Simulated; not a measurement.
# TiRu: stress in a strained cell

Aim: deform TiRu (zz strain of +1 %) and compute stress, forces and field gradients with LAPW, PAW and all-electron datasets made for the crystal.

Program: an electronic-structure code. Level of theory: DFT PBEsol, scalar-relativistic. These are calculated values, not measurements.

## (1) Starting point

It takes space group Pm-3m (No. 221, cubic). Conventional cell: a = 3.067 Å, b = 3.067 Å, c = 3.067 Å, α = 90.00°, β = 90.00°, γ = 90.00°. Ti (site symmetry m-3m) is surrounded by 8 Ru at 2.66 Å. Around Ru (site symmetry m-3m) lie 8 Ti at 2.66 Å.

Coordinates:

```xyz
2
Lattice="3.0670 0.0000 0.0000 0.0000 3.0670 0.0000 0.0000 0.0000 3.0670" Properties=species:S:1:pos:R:3 pbc="T T T"
Ti    1.5335    1.5335    1.5335
Ru    0.0000    0.0000    0.0000
```

Atoms are numbered in the order of the input: Ti1, Ru2.

## (2) The deformed structure

Space group Pm-3m before, P4/mmm after.

## (3) All-electron LAPW

Input file input.yaml:

```yaml
crystal:
  lattice:
    - [3.067, 0.0, 0.0]
    - [0.0, 3.067, 0.0]
    - [0.0, 0.0, 3.09767]
  atoms:
    - { symbol: Ti, position: [0.5, 0.5, 0.5] }
    - { symbol: Ru, position: [0.0, 0.0, 0.0] }
kpoints:
  mp_grid: { grid: [12, 12, 12] }
  band_path:
    path:
      - [0.0, 0.0, 0.0]
      - [0.0, 0.5, 0.0]
      - [0.5, 0.5, 0.0]
      - [0.0, 0.0, 0.0]
      - [0.0, 0.0, 0.5]
      - [0.0, 0.5, 0.5]
      - [0.5, 0.5, 0.5]
      - [0.0, 0.0, 0.5]
      - [0.0, 0.5, 0.0]
    npoints: 5
scf:
  occupations: { method: fermi_dirac, width: 0.05 }
hamiltonian:
  xc: pbesol
  pseudopotentials: { kind: all_electron, lapw: { basis_error: 0.0005 } }
output:
  forces: true
  stress: true
  eigenvalues: true
```

Command:

```bash
dft run input.yaml --threads 1 --pin off --max-ram 3072MiB --backend cpu --events-out ev --progress --plain --runs-dir out
```

The program printed:

```text
LAPW: plane waves up to 8.694 Å⁻¹, error target 5.0e-4 eV per atom; small_component_spin mean_spin; Ti in spheres of 1.312 Å, 12 of its electrons in bands, Dirac shells []; Ru in spheres of 1.353 Å, 26 of its electrons in bands, Dirac shells []
Engine: dft
Pseudopotentials: kind: all_electron
Pseudopotential: Ti, LAPW, valence charge 12, Koelling and Harmon's equation, gaussian nucleus
Pseudopotential: Ru, LAPW, valence charge 26, Koelling and Harmon's equation, gaussian nucleus
Functional definition: PBEsol
  exchange = pbesol_x
  correlation = pbesol_c
Crystal: 2 atoms, lattice volume = 29.138 Å³
Basis set: ecut = 287.9779164401404 eV, 341 PW (Γ), exchange–correlation at level 2
Bands: 23, of which v1, the nominal top of the filled ones, is band 19 counted from 1 (18 counted from 0)
Symmetry: 16 space group operations
Space group: P4/mmm (ITA 123), of the structure as read, at distance tolerance 3.1e-5 Å
k-points: 196 of 1728
Non-local potential: Ti, projectors of the file, none
Non-local potential: Ru, projectors of the file, none
Initial density: superposition of atomic densities (chi_scale 0.1, normalization cell, long waves kept (reshape's long-wave potential 0.00 eV rms))
Initial wavefunctions: plane waves of lowest kinetic energy (no species holds an atomic orbital)
Functional: x = pbesol(κ = 0.804, μ = 0.12345679012345678), c = pbesol(β = 0.046)
iter 1 solved again at ethr=4.01e-3 eV; its pass at ethr=1.00e-1 eV (dr2=1.52e0 eV) is discarded
SCF iter   1: F=—  HF=-146443.410212 eV  |F-HF|=—  |Δ(HF+E_count)|=         —  Δρ=6.65e-2  dr2=1.53e0  ethr=4.01e-3  ⟨swp⟩=2.0  Hψ=30779  notcnv=0
preconditioner: auto → none  [metal: Δε(μ)=0.036 eV  Ē_g=4.639 eV  σ=0.050 eV  W_gap=0.18  n_scr=6 (ndim 8)  ℏωp=23.8 eV  f_vac=0.000  D(μ)=0.38/eV (n_scr^D=0)  sad-step TF]
SCF iter   2: F=—  HF=-146444.204141 eV  |F-HF|=—  |Δ(HF+E_count)|=   7.94e-1  Δρ=1.02e-1  dr2=5.39e0  ethr=4.01e-3  ⟨swp⟩=2.7  Hψ=13745  notcnv=0  recentre
SCF iter   3: F=—  HF=-146442.308087 eV  |F-HF|=—  |Δ(HF+E_count)|=    1.90e0  Δρ=3.45e-2  dr2=4.57e-1  ethr=4.01e-3  ⟨swp⟩=2.4  Hψ=13608  notcnv=0
iter 4 solved again at ethr=5.55e-5 eV; its pass at ethr=1.20e-3 eV (dr2=2.11e-2 eV) is discarded
SCF iter   4: F=—  HF=-146442.094967 eV  |F-HF|=—  |Δ(HF+E_count)|=   2.13e-1  Δρ=8.04e-3  dr2=2.11e-2  ethr=5.55e-5  ⟨swp⟩=2.0  Hψ=23722  notcnv=0
SCF iter   5: F=—  HF=-146442.090222 eV  |F-HF|=—  |Δ(HF+E_count)|=         —  Δρ=4.81e-3  dr2=1.22e-2  ethr=5.55e-5  ⟨swp⟩=2.1  Hψ=14432  notcnv=0
the basis was enlarged: its passes take 1.3 MiB over the memory plan, 1 of 1 planned eigensolver slots
SCF iter   6: F=—  HF=-146442.085846 eV  |F-HF|=—  |Δ(HF+E_count)|=   4.38e-3  Δρ=1.59e-3  dr2=1.31e-3  ethr=3.22e-5  ⟨swp⟩=2.0  Hψ=13740  notcnv=0
SCF iter   7: F=—  HF=-146442.085375 eV  |F-HF|=—  |Δ(HF+E_count)|=   4.72e-4  Δρ=1.47e-4  dr2=8.88e-6  ethr=3.45e-6  ⟨swp⟩=2.0  Hψ=13749  notcnv=0
SCF iter   8: F=—  HF=-146442.085369 eV  |F-HF|=—  |Δ(HF+E_count)|=   5.88e-6  Δρ=5.43e-5  dr2=1.48e-6  ethr=2.34e-8  ⟨swp⟩=2.1  Hψ=13773  notcnv=0
SCF iter   9: F=—  HF=-146442.085368 eV  |F-HF|=—  |Δ(HF+E_count)|=   5.09e-7  Δρ=1.06e-5  dr2=5.84e-8  ethr=3.90e-9  ⟨swp⟩=2.0  Hψ=13750  notcnv=0
SCF iter  10: F=-146442.085368 eV  HF=-146442.085368 eV  |F-HF|=1.34e-9  |Δ(HF+E_count)|=   1.85e-8  Δρ=1.20e-6  dr2=7.44e-10  ethr=1.54e-10  ⟨swp⟩=2.0  Hψ=13758  notcnv=0
SCF 1 converged in 10 iterations: F = -146442.085368 eV  dr2 = 7.44e-10
NSCF: frozen V_eff on 41 k-points
SCF converged after 10 iterations
Free energy (F): -146442.085368 eV
Harris-Foulkes:  -146442.085368 eV  (|F-HF|=1.34e-9)
Internal energy: -146442.081423 eV  (E = F + TS)
E sigma→0 (E₀):  -146442.083396 eV
Entropy (-TS):   -0.003945 eV (-1.972 meV/atom)
Fermi energy:    20.239889 eV
--- Per-component energies (eV) ---
  E_band       = -2674.474350
  E_kinetic    = 151563.206617
  E_xc         = -4700.469794
  E_electrostatic = -293304.818246  (all electrons and nuclei)
  E_smearing   = -0.003945  (= −TS)
  E_closure    = 0.000000  (closes the sum)
  E_atoms      = -146423.201134  (free atoms, spherical and without spin; not in F)
  Σ components = -146442.085368   (vs F -146442.085368, Δ=0.00e0)
  Basis errors (estimates in eV, not in F): energy 1.0e-4 per atom: plane waves 7.7e-5 (4.0e-5 summed), levels above the bands 6.6e-20, relativity 1.6e-8, radial functions 2.2e-5, core shells 7.3e-7; eigenvalues (radial functions only) 8.2e-7; not estimated: angular momenta, meshes, grids; target (lapw.basis_error) 5.0e-4; muffin-tin radii Ti 1.312 Å, Ru 1.353 Å
--- Forces (eV/Å), atoms counted from 1 ---
  atom   1  Ti    -0.00000000    -0.00000000     0.00000000
  atom   2  Ru    -0.00000000     0.00000000     0.00000000
  max |Σ_I F_I| component: 1.10e-29 eV/Å
--- Stress (GPa, compression-positive) ---
       -5.709553       0.000000       0.000000
        0.000000      -5.709553       0.000000
        0.000000       0.000000      -8.667977
  P = ⅓ Tr σ = -6.6957 GPa (-66.957 kbar)
--- Band table (eV; the first three rows and the last of 196) ---
  k-point 0: bands = ["-249.2960", "-249.2915", "-249.2430", "-249.2430", "-249.2395", "-52.3564", "-36.6786", "-22.3406", "-22.3198", "-22.3198", "-12.9226", "-12.9142", "-12.9142", "13.0202", "15.3194", "15.3426", "18.7283", "18.7283", "18.8161", "21.6748", "21.7753", "23.4323", "23.4516"]
  k-point 1: bands = ["-249.2960", "-249.2915", "-249.2430", "-249.2430", "-249.2395", "-52.3557", "-36.6776", "-22.3488", "-22.3186", "-22.3186", "-12.9385", "-12.9144", "-12.9144", "13.1614", "15.4095", "15.4211", "18.7093", "18.7093", "18.8616", "21.5460", "21.8163", "23.2047", "23.2047"]
  k-point 2: bands = ["-249.2960", "-249.2915", "-249.2430", "-249.2430", "-249.2395", "-52.3538", "-36.6750", "-22.3711", "-22.3152", "-22.3152", "-12.9816", "-12.9151", "-12.9151", "13.5694", "15.6058", "15.7066", "18.6616", "18.6616", "18.9930", "21.1837", "21.9261", "22.6284", "22.6284"]
  k-point 195: bands = ["-249.2960", "-249.2915", "-249.2430", "-249.2430", "-249.2395", "-52.3244", "-36.6162", "-22.4412", "-22.4374", "-22.4374", "-13.1218", "-13.1218", "-13.1087", "16.7838", "16.8209", "16.8209", "18.7606", "18.8166", "18.8166", "20.7407", "20.8148", "23.0863", "23.1323"]
```

Run time: 61 s. Hardware: 1 thread of Arm Neoverse V2, shared host; peak memory 0.73 GiB.

In short: pressure -6.70 GPa; no gap.

## (4) PAW on the default files

Input file input.yaml:

```yaml
crystal:
  lattice:
    - [3.067, 0.0, 0.0]
    - [0.0, 3.067, 0.0]
    - [0.0, 0.0, 3.09767]
  atoms:
    - { symbol: Ti, position: [0.5, 0.5, 0.5] }
    - { symbol: Ru, position: [0.0, 0.0, 0.0] }
kpoints:
  mp_grid: { grid: [12, 12, 12] }
scf:
  occupations: { method: fermi_dirac, width: 0.05 }
hamiltonian:
  xc: pbesol
  pseudopotentials: { kind: paw }
output:
  forces: true
  stress: true
  eigenvalues: true
  efg: { contact_densities: true }
```

Command:

```bash
dft run input.yaml --threads 1 --pin off --max-ram 3072MiB --backend cpu --events-out ev --progress --plain --runs-dir out
```

The program printed:

```text
Ru: output.efg is read without spin–orbit coupling, which moves field gradients at and beside such atoms by some per cent and up to a factor of two; PAW files take it under magnetization.noncollinear and magnetization.spin_orbit
[... 1 set-up line as earlier in the session ...]
Pseudopotentials: kind: paw
Pseudopotential: Ti, paw, valence charge 12, recommended cutoff 420 eV (normal)
Pseudopotential: Ru, paw, valence charge 16, recommended cutoff 420 eV (normal)
[... 3 set-up lines as earlier in the session ...]
Crystal: 2 atoms, lattice volume = 29.138 Å³
Basis set: ecut = 420 eV, 587 PW (Γ), exchange–correlation on 48×48×48 points (8 copies of the dense FFT grid, shifted against one another)
Bands: 18, of which v1, the nominal top of the filled ones, is band 14 counted from 1 (13 counted from 0)
[... 2 set-up lines as earlier in the session ...]
k-points: 196 of 1728
Non-local potential: Ti, projectors of the file, l = 0: 3, l = 1: 2, l = 2: 3, l = 3: 1
Non-local potential: Ru, projectors of the file, l = 0: 3, l = 1: 2, l = 2: 2, l = 3: 1
PAW form: soft (Blöchl's): semilocal exchange-correlation on the pseudo side does not see the compensation charge
PAW frozen core: Ti, regenerated for the run's functional, and the local potential with it (the file was generated under x = pbe(κ = 0.804, μ = 0.2195149727645171), c = pbe(β = 0.06672455060314922))
PAW frozen core: Ru, regenerated for the run's functional, and the local potential with it (the file was generated under x = pbe(κ = 0.804, μ = 0.2195149727645171), c = pbe(β = 0.06672455060314922))
PAW one-centre angular grid: Ti, 590 points (default); XC on 64 Gauss nodes
PAW one-centre angular grid: Ru, 590 points (default); XC on 64 Gauss nodes
Initial density: superposition of atomic densities (neutral atoms: chi_scale 0, normalization atom), corrected by the library's trained network
Initial wavefunctions: pseudopotential atomic-orbital guess
[... 1 set-up line as earlier in the session ...]
SCF iter   1: F=—  HF=-8291.900705 eV  |F-HF|=—  |Δ(HF+E_count)|=         —  Δρ=9.48e-3  dr2=3.35e-2  ethr=1.77e-3  ⟨swp⟩=4.7  Hψ=14236  notcnv=0
preconditioner: auto → none  [metal: Δε(μ)=0.039 eV  Ē_g=4.403 eV  σ=0.050 eV  W_gap=0.18  n_scr=6 (ndim 8)  ℏωp=23.8 eV  f_vac=0.000  D(μ)=0.44/eV (n_scr^D=0)  sad-step TF]
SCF iter   2: F=—  HF=-8291.896407 eV  |F-HF|=—  |Δ(HF+E_count)|=   4.30e-3  Δρ=5.22e-3  dr2=1.26e-2  ethr=1.20e-4  ⟨swp⟩=2.0  Hψ=6376  notcnv=0
SCF iter   3: F=—  HF=-8291.894787 eV  |F-HF|=—  |Δ(HF+E_count)|=   1.62e-3  Δρ=8.64e-4  dr2=3.65e-4  ethr=4.50e-5  ⟨swp⟩=2.0  Hψ=3979  notcnv=0
SCF iter   4: F=—  HF=-8291.894764 eV  |F-HF|=—  |Δ(HF+E_count)|=   2.29e-5  Δρ=1.06e-4  dr2=2.38e-6  ethr=1.30e-6  ⟨swp⟩=2.0  Hψ=5157  notcnv=0
SCF iter   5: F=—  HF=-8291.894774 eV  |F-HF|=—  |Δ(HF+E_count)|=   1.00e-5  Δρ=8.96e-6  dr2=2.52e-8  ethr=8.50e-9  ⟨swp⟩=2.0  Hψ=6250  notcnv=0
SCF iter   6: F=-8291.894774 eV  HF=-8291.894774 eV  |F-HF|=3.60e-10  |Δ(HF+E_count)|=  8.71e-10  Δρ=1.15e-6  dr2=4.56e-10  ethr=9.01e-11  ⟨swp⟩=2.1  Hψ=11049  notcnv=0
SCF 1 converged in 6 iterations: F = -8291.894774 eV  dr2 = 4.56e-10
SCF converged after 6 iterations
Free energy (F): -8291.894774 eV
Harris-Foulkes:  -8291.894774 eV  (|F-HF|=3.60e-10)
Internal energy: -8291.890817 eV  (E = F + TS)
E sigma→0 (E₀):  -8291.892796 eV
Entropy (-TS):   -0.003957 eV (-1.979 meV/atom)
Fermi energy:    18.947757 eV
--- Per-component energies (eV) ---
  E_band       = -218.093469
  E_kinetic    = 787.820814
  E_local      = -2091.417052  (includes V_loc(G=0)·N_el)
  E_nonlocal   = 352.487566
  E_hartree    = 743.416218
  E_xc         = -287.255768
  E_vxc        = -361.614832  (∫ρ·V_xc dr)
  E_paw        = -4421.421704  (= ΣΔE_a)
  E_vpaw       = -392.202332  (= ΣTr[D̂ρ^β])
  E_aug_tail   = -0.000073  (compensation charges beyond the density's cutoff)
  E_ewald      = -3375.913498
  E_core_change = 0.392680  (= ΣΔE_core)
  E_smearing   = -0.003957  (= −TS)
  E_closure    = 0.000000  (closes the sum)
  Σ components = -8291.894774   (vs F -8291.894774, Δ=0.00e0)
--- Forces (eV/Å), atoms counted from 1 ---
  atom   1  Ti     0.00000000     0.00000000     0.00000000
  atom   2  Ru    -0.00000000     0.00000000     0.00000000
  max |Σ_I F_I| component: 4.69e-29 eV/Å
--- Stress (GPa, compression-positive) ---
       -5.677191       0.000000       0.000000
        0.000000      -5.677191       0.000000
        0.000000       0.000000      -8.634025
  P = ⅓ Tr σ = -6.6628 GPa (-66.628 kbar)
--- PAW observables at the nuclei: V_zz in 10²¹ V/m², potentials from the cell's mean, atoms counted from 1 ---
  atom   1  Ti V_zz =    +0.011278   η = 0.0000   by run symmetry: allowed
            electrostatic potential = -2537.334700 V   contact ρ = 56646.331691 e/Å³
  atom   2  Ru V_zz =    +1.122902   η = 0.0000   by run symmetry: allowed
            electrostatic potential = -6800.131922 V   contact ρ = 718381.686519 e/Å³
--- Band table (eV; the first three rows and the last of 196) ---
  k-point 0: bands = ["-53.6586", "-37.9708", "-23.6422", "-23.6211", "-23.6211", "-14.2130", "-14.2045", "-14.2045", "11.7285", "14.0271", "14.0504", "17.4348", "17.4348", "17.5227", "20.3802", "20.4806", "22.1388", "22.1581"]
  k-point 1: bands = ["-53.6579", "-37.9698", "-23.6504", "-23.6198", "-23.6198", "-14.2289", "-14.2047", "-14.2047", "11.8699", "14.1174", "14.1288", "17.4160", "17.4160", "17.5682", "20.2516", "20.5217", "21.9114", "21.9114"]
  k-point 2: bands = ["-53.6560", "-37.9672", "-23.6727", "-23.6164", "-23.6164", "-14.2720", "-14.2055", "-14.2055", "12.2779", "14.3137", "14.4143", "17.3684", "17.3684", "17.6997", "19.8896", "20.6317", "21.3355", "21.3355"]
  k-point 195: bands = ["-53.6265", "-37.9083", "-23.7426", "-23.7384", "-23.7384", "-14.4123", "-14.4123", "-14.3993", "15.4918", "15.5287", "15.5287", "17.4689", "17.5249", "17.5249", "19.4461", "19.5204", "21.7937", "21.8397"]
```

Run time: 6.9 s. Hardware: 1 thread of Arm Neoverse V2, shared host; peak memory 0.42 GiB.

In short: pressure -6.66 GPa; no gap; Vzz Ti1 0.01 (η = 0.00), Ru2 1.12 (η = 0.00) (10²¹ V/m²).

[end of part 1 of 2]
